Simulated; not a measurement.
# C: a line through a two-coordinate scan, part 2 of 2

Aim: follow the energy of C (P6_3/mmc, No. 194; 4 atoms in the cell) along one coordinate, amplitude of mode 10 (1296 cm⁻¹), with the other held at amplitude of mode 4 (531 cm⁻¹) = −0.060 Å.

DFT LDA, scalar-relativistic, plane waves, PAW. The steps go on from the part before.

## 10. Point (−0.060 Å, 0.024 Å)

A COD entry behind a cell of this session may itself be a prediction, so a difference from it is no test against experiment.

input.yaml

```yaml
crystal:
  lattice:
    - [2.4831064202, 0.0, 0.0]
    - [-1.2415532101, 2.1504332402, 0.0]
    - [0.0, 0.0, 4.1359115932]
  atoms:
    - { symbol: C, position: [0.3091700516, 0.6666666667, 0.0686284628] }
    - { symbol: C, position: [0.6908299484, 0.3333333333, 0.5686284628] }
    - { symbol: C, position: [0.3574966151, 0.6666666667, 0.4313715372] }
    - { symbol: C, position: [0.6425033849, 0.3333333333, 0.9313715372] }
basis:
  ecutwfc: 520.0
kpoints:
  mp_grid: { grid: [12, 12, 6] }
hamiltonian:
  xc: lda
  pseudopotentials: { kind: paw, paw: { folder: soft_1 } }
scf:
  occupations: { method: gaussian, width: 0.05 }
output:
  forces: true
  stress: true
  eigenvalues: true
```

Command:

```
dft run input.yaml --threads 1 --pin off --max-ram 2048MiB --backend cpu --events-out ev --progress --plain --runs-dir out
```

Log (excerpt; [...] marks lines left out):

```text
[...]
SCF converged after 6 iterations
Free energy (F): -971.712185 eV
[...]
E sigma→0 (E₀):  -971.712185 eV
Fermi energy:    15.273293 eV
[...]
--- Forces (eV/Å), atoms counted from 1 ---
  atom   1  C      0.73500437     0.01962612    -1.88676734
  atom   2  C     -0.73500437    -0.01962612    -1.88676734
  atom   3  C     -0.73500437     0.01962612     1.88676734
  atom   4  C      0.73500437    -0.01962612     1.88676734
[...]
--- Stress (GPa, compression-positive) ---
       -1.935016      -0.000000       0.000000
       -0.000000      -0.694551      -0.000000
        0.000000      -0.000000       1.731009
  P = ⅓ Tr σ = -0.2995 GPa (-2.995 kbar)
--- Band table (eV; the first three rows and the last of 172) ---
  k-point 0: bands = ["-8.1263", "-2.2066", "-0.4191", "10.8786", "10.9033", "12.5994", "14.2029", "14.2913", "18.5883", "18.6088", "20.0332", "22.7028"]
[...]
```

Wall time 6.3 s (1 thread of Arm Neoverse V1, shared host); peak memory 0.32 GiB.

That is 0.178 eV from the zero.

## 11. The run at (−0.060 Å, 0.048 Å)

input.yaml

```yaml
crystal:
  lattice:
    - [2.4831064202, 0.0, 0.0]
    - [-1.2415532101, 2.1504332402, 0.0]
    - [0.0, 0.0, 4.1359115932]
  atoms:
    - { symbol: C, position: [0.3091700516, 0.6666666667, 0.0744312947] }
    - { symbol: C, position: [0.6908299484, 0.3333333333, 0.5744312947] }
    - { symbol: C, position: [0.3574966151, 0.6666666667, 0.4255687053] }
    - { symbol: C, position: [0.6425033849, 0.3333333333, 0.9255687053] }
basis:
  ecutwfc: 520.0
kpoints:
  mp_grid: { grid: [12, 12, 6] }
hamiltonian:
  xc: lda
  pseudopotentials: { kind: paw, paw: { folder: soft_1 } }
scf:
  occupations: { method: gaussian, width: 0.05 }
output:
  forces: true
  stress: true
  eigenvalues: true
```

Command:

```
dft run input.yaml --threads 1 --pin off --max-ram 2048MiB --backend cpu --events-out ev --progress --plain --runs-dir out
```

Log (excerpt; [...] marks lines left out):

```text
[...]
SCF converged after 6 iterations
Free energy (F): -971.428671 eV
[...]
E sigma→0 (E₀):  -971.428671 eV
Fermi energy:    15.195497 eV
[...]
--- Forces (eV/Å), atoms counted from 1 ---
  atom   1  C      0.68382551     0.02054790    -4.06744501
  atom   2  C     -0.68382551    -0.02054790    -4.06744501
  atom   3  C     -0.68382551     0.02054790     4.06744501
  atom   4  C      0.68382551    -0.02054790     4.06744501
[...]
--- Stress (GPa, compression-positive) ---
       -2.032366      -0.000000       0.000000
       -0.000000      -0.917113       0.000000
        0.000000       0.000000       7.889421
  P = ⅓ Tr σ = 1.6466 GPa (16.466 kbar)
--- Band table (eV; the first three rows and the last of 172) ---
  k-point 0: bands = ["-8.1298", "-2.0519", "-0.7735", "10.9768", "11.0027", "11.7882", "14.6510", "14.7523", "18.2314", "18.2518", "20.9155", "22.8129"]
[...]
```

Wall time 6.6 s (1 thread of Arm Neoverse V1, shared host); peak memory 0.32 GiB.

On the map this point reads 0.461 eV.

## 12. Point (−0.060 Å, 0.060 Å)

input.yaml

```yaml
crystal:
  lattice:
    - [2.4831064202, 0.0, 0.0]
    - [-1.2415532101, 2.1504332402, 0.0]
    - [0.0, 0.0, 4.1359115932]
  atoms:
    - { symbol: C, position: [0.3091700516, 0.6666666667, 0.0773327107] }
    - { symbol: C, position: [0.6908299484, 0.3333333333, 0.5773327107] }
    - { symbol: C, position: [0.3574966151, 0.6666666667, 0.4226672893] }
    - { symbol: C, position: [0.6425033849, 0.3333333333, 0.9226672893] }
basis:
  ecutwfc: 520.0
kpoints:
  mp_grid: { grid: [12, 12, 6] }
hamiltonian:
  xc: lda
  pseudopotentials: { kind: paw, paw: { folder: soft_1 } }
scf:
  occupations: { method: gaussian, width: 0.05 }
output:
  forces: true
  stress: true
  eigenvalues: true
  write_density: true
  write_potential: true
  elf: true
  volumetric_format: npy
```

Command:

```
dft run input.yaml --threads 1 --pin off --max-ram 2048MiB --backend cpu --events-out ev --progress --plain --runs-dir out
```

Log:

```text
Warning: <dir> the record states the generating functional pbe (its physics header spells it `PBE`), which answers neither for hamiltonian.xc's functional nor for the lda family's — results may be inconsistent (PPs are generated against a specific XC)
Warning: RAYON_NUM_THREADS=1 ignored (pool sized by the plan → 1); use --threads N
Engine: dft, aarch64-unknown-linux-gnu
[... 3 set-up lines as earlier in the session ...]
  exchange = slater_x
  correlation = pw_c
Crystal: 4 atoms, lattice volume = 22.085 Å³
Basis set: ecut = 520 eV, 585 PW (Γ)
Bands: 12, of which v1, the nominal top of the filled ones, is band 8 counted from 1 (7 counted from 0)
[... 2 set-up lines as earlier in the session ...]
k-points: 172 of 864 (time reversal used)
Non-local potential: C, projectors of the file, l = 0: 2, l = 1: 2, l = 2: 1
PAW form: soft (Blöchl's): semilocal exchange-correlation on the pseudo side does not see the compensation charge
PAW frozen core: C, regenerated for the run's functional, and the local potential with it (the file was generated under x = pbe(κ = 0.804, μ = 0.2195149727645171), c = pbe(β = 0.06672455060314922))
PAW one-centre angular grid: C, 110 points (default); XC on 64 Gauss nodes
Initial density: superposition of atomic densities (chi_scale 0.1, normalization cell)
Initial wavefunctions: pseudopotential atomic-orbital guess
Functional: x = slater, c = lda
SCF iter   1: F=—  HF=-972.651387 eV  |F-HF|=—  |Δ(HF+E_count)|=         —  Δρ=1.46e-1  dr2=3.34e0  ethr=3.10e-3  ⟨swp⟩=5.3  Hψ=11049  notcnv=0
preconditioner: auto → none  [insulator: Δε(μ)=1.476 eV  Ē_g=17.145 eV  σ=0.050 eV  W_gap=1.00  n_scr=2 (ndim 8)  ℏωp=31.6 eV  f_vac=0.000  D(μ)=0.00/eV (n_scr^D=0)  ε∞_Penn≈4.4]
SCF iter   2: F=—  HF=-971.383162 eV  |F-HF|=—  |Δ(HF+E_count)|=    1.27e0  Δρ=5.74e-2  dr2=4.72e-1  ethr=3.10e-3  ⟨swp⟩=2.2  Hψ=5420  notcnv=0
SCF iter   3: F=—  HF=-971.204722 eV  |F-HF|=—  |Δ(HF+E_count)|=   1.78e-1  Δρ=4.74e-3  dr2=1.53e-3  ethr=2.95e-3  ⟨swp⟩=2.5  Hψ=4101  notcnv=0
SCF iter   4: F=—  HF=-971.204981 eV  |F-HF|=—  |Δ(HF+E_count)|=   2.59e-4  Δρ=1.49e-4  dr2=1.63e-6  ethr=9.59e-6  ⟨swp⟩=2.3  Hψ=3453  notcnv=0
SCF iter   5: F=—  HF=-971.204982 eV  |F-HF|=—  |Δ(HF+E_count)|=   1.09e-6  Δρ=2.77e-5  dr2=4.30e-8  ethr=1.02e-8  ⟨swp⟩=2.5  Hψ=3508  notcnv=0
SCF iter   6: F=-971.204982 eV  HF=-971.204982 eV  |F-HF|=3.87e-10  |Δ(HF+E_count)|=   1.59e-8  Δρ=3.19e-6  dr2=1.01e-9  ethr=2.69e-10  ⟨swp⟩=6.1  Hψ=12394  notcnv=0
SCF 1 converged in 6 iterations: F = -971.204982 eV  dr2 = 1.01e-9
SCF converged after 6 iterations
Free energy (F): -971.204982 eV
Harris-Foulkes:  -971.204982 eV  (|F-HF|=3.87e-10)
Internal energy: -971.204982 eV  (E = F + TS)
E sigma→0 (E₀):  -971.204982 eV
Fermi energy:    15.154672 eV
--- Per-component energies (eV) ---
  E_band       = 72.395607
  E_kinetic    = 362.825187
  E_local      = -220.776338  (includes V_loc(G=0)·N_el)
  E_nonlocal   = 96.575936
  E_hartree    = 51.929411
  E_xc         = -190.213321
  E_vxc        = -235.578664  (∫ρ·V_xc dr)
  E_paw        = -370.309875  (= ΣΔE_a)
  E_vpaw       = -34.509277  (= ΣTr[D̂ρ^β])
  E_aug_tail   = 0.000001  (compensation charges beyond the density's cutoff)
  E_ewald      = -701.487312
  E_core_change = 0.251330  (= ΣΔE_core)
  E_smearing   = -0.000000  (= −TS)
  E_closure    = 0.000000  (closes the sum)
  Σ components = -971.204982   (vs F -971.204982, Δ=0.00e0)
--- Forces (eV/Å), atoms counted from 1 ---
  atom   1  C      0.64344416     0.02079398    -5.26460980
  atom   2  C     -0.64344416    -0.02079398    -5.26460980
  atom   3  C     -0.64344416     0.02079398     5.26460980
  atom   4  C      0.64344416    -0.02079398     5.26460980
  max |Σ_I F_I| component: 1.78e-15 eV/Å
--- Stress (GPa, compression-positive) ---
       -1.638371      -0.000000       0.000000
       -0.000000      -0.614953       0.000000
        0.000000       0.000000      12.806876
  P = ⅓ Tr σ = 3.5179 GPa (35.179 kbar)
--- Band table (eV; the first three rows and the last of 172) ---
  k-point 0: bands = ["-8.1362", "-1.9727", "-0.9630", "11.0131", "11.0395", "11.3901", "14.8800", "14.9887", "18.0361", "18.0568", "21.3735", "22.8726"]
  k-point 1: bands = ["-7.9469", "-3.5150", "0.8722", "10.5448", "11.1788", "11.2144", "14.3665", "14.4421", "18.6142", "18.6283", "21.6503", "22.8555"]
  k-point 2: bands = ["-7.3808", "-5.1452", "3.3555", "8.5150", "11.6653", "11.6844", "13.3864", "13.4204", "19.7570", "19.8098", "22.0012", "22.3975"]
  k-point 171: bands = ["-1.9846", "-1.9846", "3.1537", "3.1537", "6.0086", "6.0086", "8.6143", "8.6143", "21.2553", "21.2553", "23.2654", "23.2654"]
```

Run time: 8.1 s. Hardware: 1 thread of Arm Neoverse V1, shared host; peak memory 0.33 GiB.

Axes a, b and c in the maps are those of this run's conventional cell (a, b, c = 2.483, 4.301, 4.136 Å).

Density in a lattice plane of the grid's cell (edges 4.30 and 4.14 Å, at 0.024 of the third edge), which holds C.

Ten even steps from ' ' (0.09 e/Å³) to '@' (1.95 e/Å³):
```
    ....::==++++**++++++**##%%%%%%%%%%**--::..  
      ....::------------==**%%%%%%%%##++--..    
        ..............::--++##@@@@@@##==::..    
                      ..::==**%%@@%%**==::..    
                      ..::--**%%@@%%**--::      
                      ..::==**@@@@@@**==::..    
        ..............::--++##@@@@@@##==::..    
      ....::::----------++##%%%%%%%%##++--..    
      ..::--++++**++++****%%@@%%%%%%%%**--::..  
    ..::--++##%%%%%%%%######%%%%%%%%##++--::..  
    ..::--**%%%%%%%%@@%%****++++**++++--::..    
      ..--++##%%%%%%%%##++----------::::....    
      ..::==##@@@@@@##++--::..............      
      ..::==**@@@@@@**==::..                    
        ::--**%%@@%%**--::..                    
      ..::==**%%@@%%**==::..                    
      ..::==##@@@@@@##++--::..............      
      ..--++##%%%%%%%%**==------------::....    
    ..::--**%%%%%%%%%%##**++++++**++++==::....  
    ..::--++##%%%%%%%%######%%%%%%%%##++--::..  
```
Columns run along the first of these edges and rows up along the second, over one cell in 24 and 20 even steps from the bottom left corner. Atoms in the plane (fractional): C at (0.33, 0.08), C at (0.67, 0.58), C at (0.33, 0.42), C at (0.67, 0.92).

ELF in the same plane.

Ten even steps from ' ' (0.02) to '@' (0.94):
```
    ..--++******++**##@@@@%%++..  ::==****==::  
    ..::==++++++++++**##%%##==..  ..--++++--..  
      ..::::--::::::--==****++======++++==::..  
          ....      ..::==**%%%%%%%%%%**==::    
                      ..==##%%@@@@@@%%##==::    
                    ..::++##%%%%%%%%%%**==::    
      ....::::::::::--++****++======++++==::..  
    ..::--==++++==++**##%%##==..  ..--++++--..  
    ..--++****++++++##@@@@%%++..  ..--**++==..  
    ..==****++--::--##@@@@@@##--::--++****==..  
    ..==++**--..  ..++%%@@@@##++++++****++--..  
    ..--++++--..  ..==##%%##**++==++++==--::..  
    ..::==++++======++****++--::::::::::....    
      ::==**%%%%%%%%%%##++::..                  
      ::==##%%@@@@@@%%##==..                    
      ::==**%%%%%%%%%%**==::..      ....        
    ..::==++++======++****==--::::::--::::..    
    ..--++++--..  ..==##%%##**++++++++++==::..  
    ::==****==::  ..++%%@@@@##**++******++--..  
    ::==**##**==--==##@@@@@@##==--==**##**==::  
```
Columns run along the first of these edges and rows up along the second, over one cell in 24 and 20 even steps from the bottom left corner. Atoms in the plane (fractional): C at (0.33, 0.08), C at (0.67, 0.58), C at (0.33, 0.42), C at (0.67, 0.92).

Both are smooth fields of the valence electrons: close to the nuclei they are not physical.

Maxima of ELF outside the ion cores: 0.94 on the C–C line, 0.6 Å from C.

On the map this point reads 0.685 eV.

## 13. Changing settings: ecutwfc 40.4 Ry, mp_grid.shift [0.5, 0.5, 0.5], occupations.method tetrahedron_uncorrected, width left out

input.yaml: that of step 12 with these lines changed.

```diff
@@ -11,5 +11,5 @@
 basis:
-  ecutwfc: 520.0
+  ecutwfc: "40.4 Ry"
 kpoints:
-  mp_grid: { grid: [12, 12, 6] }
+  mp_grid: { grid: [12, 12, 6], shift: [0.5, 0.5, 0.5] }
 hamiltonian:
@@ -18,10 +18,6 @@
 scf:
-  occupations: { method: gaussian, width: 0.05 }
+  occupations: { method: tetrahedron_uncorrected }
 output:
   forces: true
+  eigenvalues: true
   stress: true
-  eigenvalues: true
-  write_density: true
-  write_potential: true
-  elf: true
-  volumetric_format: npy
```

Command:

```
dft run input.yaml --threads 1 --pin off --max-ram 2048MiB --backend cpu --events-out ev --progress --plain --runs-dir out
```

Log (excerpt; [...] marks lines left out):

```text
Warning: <dir> the record states the generating functional pbe (its physics header spells it `PBE`), which answers neither for hamiltonian.xc's functional nor for the lda family's — results may be inconsistent (PPs are generated against a specific XC)
Warning: crystal.symmetry: narrowed to the stabiliser of the k-point mesh — unitary ops 4 → 2; excluded 2 operations that carry a point of the 12×12×6 mesh (shift [0.5, 0.5, 0.5]) off the mesh (the run samples exactly the mesh kpoints.mp_grid names, as under crystal.symmetry.detect: [...]
Warning: RAYON_NUM_THREADS=1 ignored (pool sized by the plan → 1); use --threads N
[...]
[... 3 set-up lines as earlier in the session ...]
[...]
Crystal: 4 atoms, lattice volume = 22.085 Å³
Basis set: ecut = 549.6700021689576 eV, 651 PW (Γ)
Bands: 12, of which v1, the nominal top of the filled ones, is band 8 counted from 1 (7 counted from 0)
Symmetry: 2 space group operations
k-points: 216 of 864 (time reversal used)
[...]
SCF iter   1: F=—  HF=-972.651704 eV  |F-HF|=—  |Δ(HF+E_count)|=         —  Δρ=1.46e-1  dr2=3.34e0  ethr=3.10e-3  ⟨swp⟩=5.3  Hψ=14096  notcnv=0
[...]
SCF iter   7: F=-971.205242 eV  HF=-971.205242 eV  |F-HF|=7.57e-10  |Δ(HF+E_count)|=   3.85e-8  Δρ=3.02e-6  dr2=1.24e-9  ethr=6.25e-10  ⟨swp⟩=2.6  Hψ=11461  notcnv=0
[...]
SCF converged after 7 iterations
Free energy (F): -971.205242 eV
[...]
E sigma→0 (E₀):  -971.205242 eV
Fermi energy:    14.734958 eV
[...]
--- Forces (eV/Å), atoms counted from 1 ---
  atom   1  C      0.64360054     0.02072680    -5.26371458
  atom   2  C     -0.64360054    -0.02072680    -5.26371458
  atom   3  C     -0.64361628     0.02076601     5.26371418
  atom   4  C      0.64361628    -0.02076601     5.26371418
[...]
--- Stress (GPa, compression-positive) ---
       -1.637072       0.000439      -0.000000
        0.000439      -0.612643       0.000000
       -0.000000       0.000000      12.794871
  P = ⅓ Tr σ = 3.5151 GPa (35.151 kbar)
--- Band table (eV; the first three rows and the last of 216) ---
  k-point 0: bands = ["-7.9567", "-2.4917", "-0.1334", "10.4148", "10.7510", "11.0650", "14.2357", "14.5191", "18.2792", "18.4583", "21.7301", "23.1967"]
[...]
```

Run time: 10 s. Hardware: 1 thread of Arm Neoverse V1, shared host; peak memory 0.34 GiB.

```
    run     ending        energy change  pressure (GPa)  gap (eV)  force (eV/Å)  cycles   time
step 12  converged                    0             3.5      0.34          5.30       6  8.1 s
variant  converged  -0.1 meV/atom (σ→0)             3.5      0.98          5.30       7   10 s
```

Changing the cutoff, k-point mesh and smearing moves the energy by -0.1 meV/atom (σ→0 values), and the gap on the mesh goes from 0.34 to 0.98 eV. More than one kind of setting changed, and this run alone doesn't tell their shares apart. A gap read on a mesh depends on which points the mesh holds, and a coarse mesh shifts the density too.

## 14. What came out

The summary covers parts 1 to 2.

| amplitude of mode 10 (1296 cm⁻¹), largest displacement (Å) | step | energy (eV) | slope (eV per Å) | pressure (GPa) | band gap on the k-mesh (eV) | largest force on an atom (eV/Å) |
| --- | --- | --- | --- | --- | --- | --- |
| −0.060 | 3 | 0.538 | −13.6 | 6.4 | 1.86 | 3.47 |
| −0.048 | 4 | 0.387 | −11.5 | 4.5 | 2.61 | 2.96 |
| −0.036 | 5 | 0.263 | −9.1 | 2.9 | 2.99 | 2.39 |
| −0.024 | 6 | 0.169 | −6.4 | 1.5 | 3.14 | 1.76 |
| −0.012 | 7 | 0.110 | −3.4 | 0.5 | 3.29 | 1.12 |
| 0.000 | 8 | 0.090 | 0.0 | −0.2 | 3.00 | 0.75 |
| 0.012 | 9 | 0.111 | 3.6 | −0.5 | 2.49 | 1.17 |
| 0.024 | 10 | 0.178 | 7.5 | −0.3 | 1.97 | 2.02 |
| 0.036 | – | 0.294 | 11.8 | 0.4 | 1.43 | 3.03 |
| 0.048 | 11 | 0.461 | 16.3 | 1.6 | 0.89 | 4.12 |
| 0.060 | 12 | 0.685 | 21.1 | 3.5 | 0.34 | 5.30 |

Energies count from the relaxed high-symmetry cell. Rows without a step come from runs not printed here or follow by symmetry. Slopes come from the forces (and the stress, where the cell changes), not from differences of energies.

```
                                                                                                                                           run                                                       outcome
step 13, run with ecutwfc 40.4 Ry, mp_grid.shift [0.5, 0.5, 0.5], occupations.method tetrahedron_uncorrected, width left out (against step 12)  -0.1 meV/atom; the gap on the mesh goes from 0.34 to 0.98 eV
```

The lowest point of the line is at 0.000 Å, 0.090 eV from the zero. A fit to energies and slopes at the lowest point and its two neighbours puts the minimum at 0.0001 Å, with a curvature of about 290 eV per Å². The highest point computed, at 0.060 Å, lies 0.595 eV above the lowest. This is one cut through a surface in two coordinates; the map's lowest point lies off it.

The gaps are Kohn-Sham values of a semilocal functional, not quasiparticle or optical gaps. Such gaps usually fall short of the measured ones.
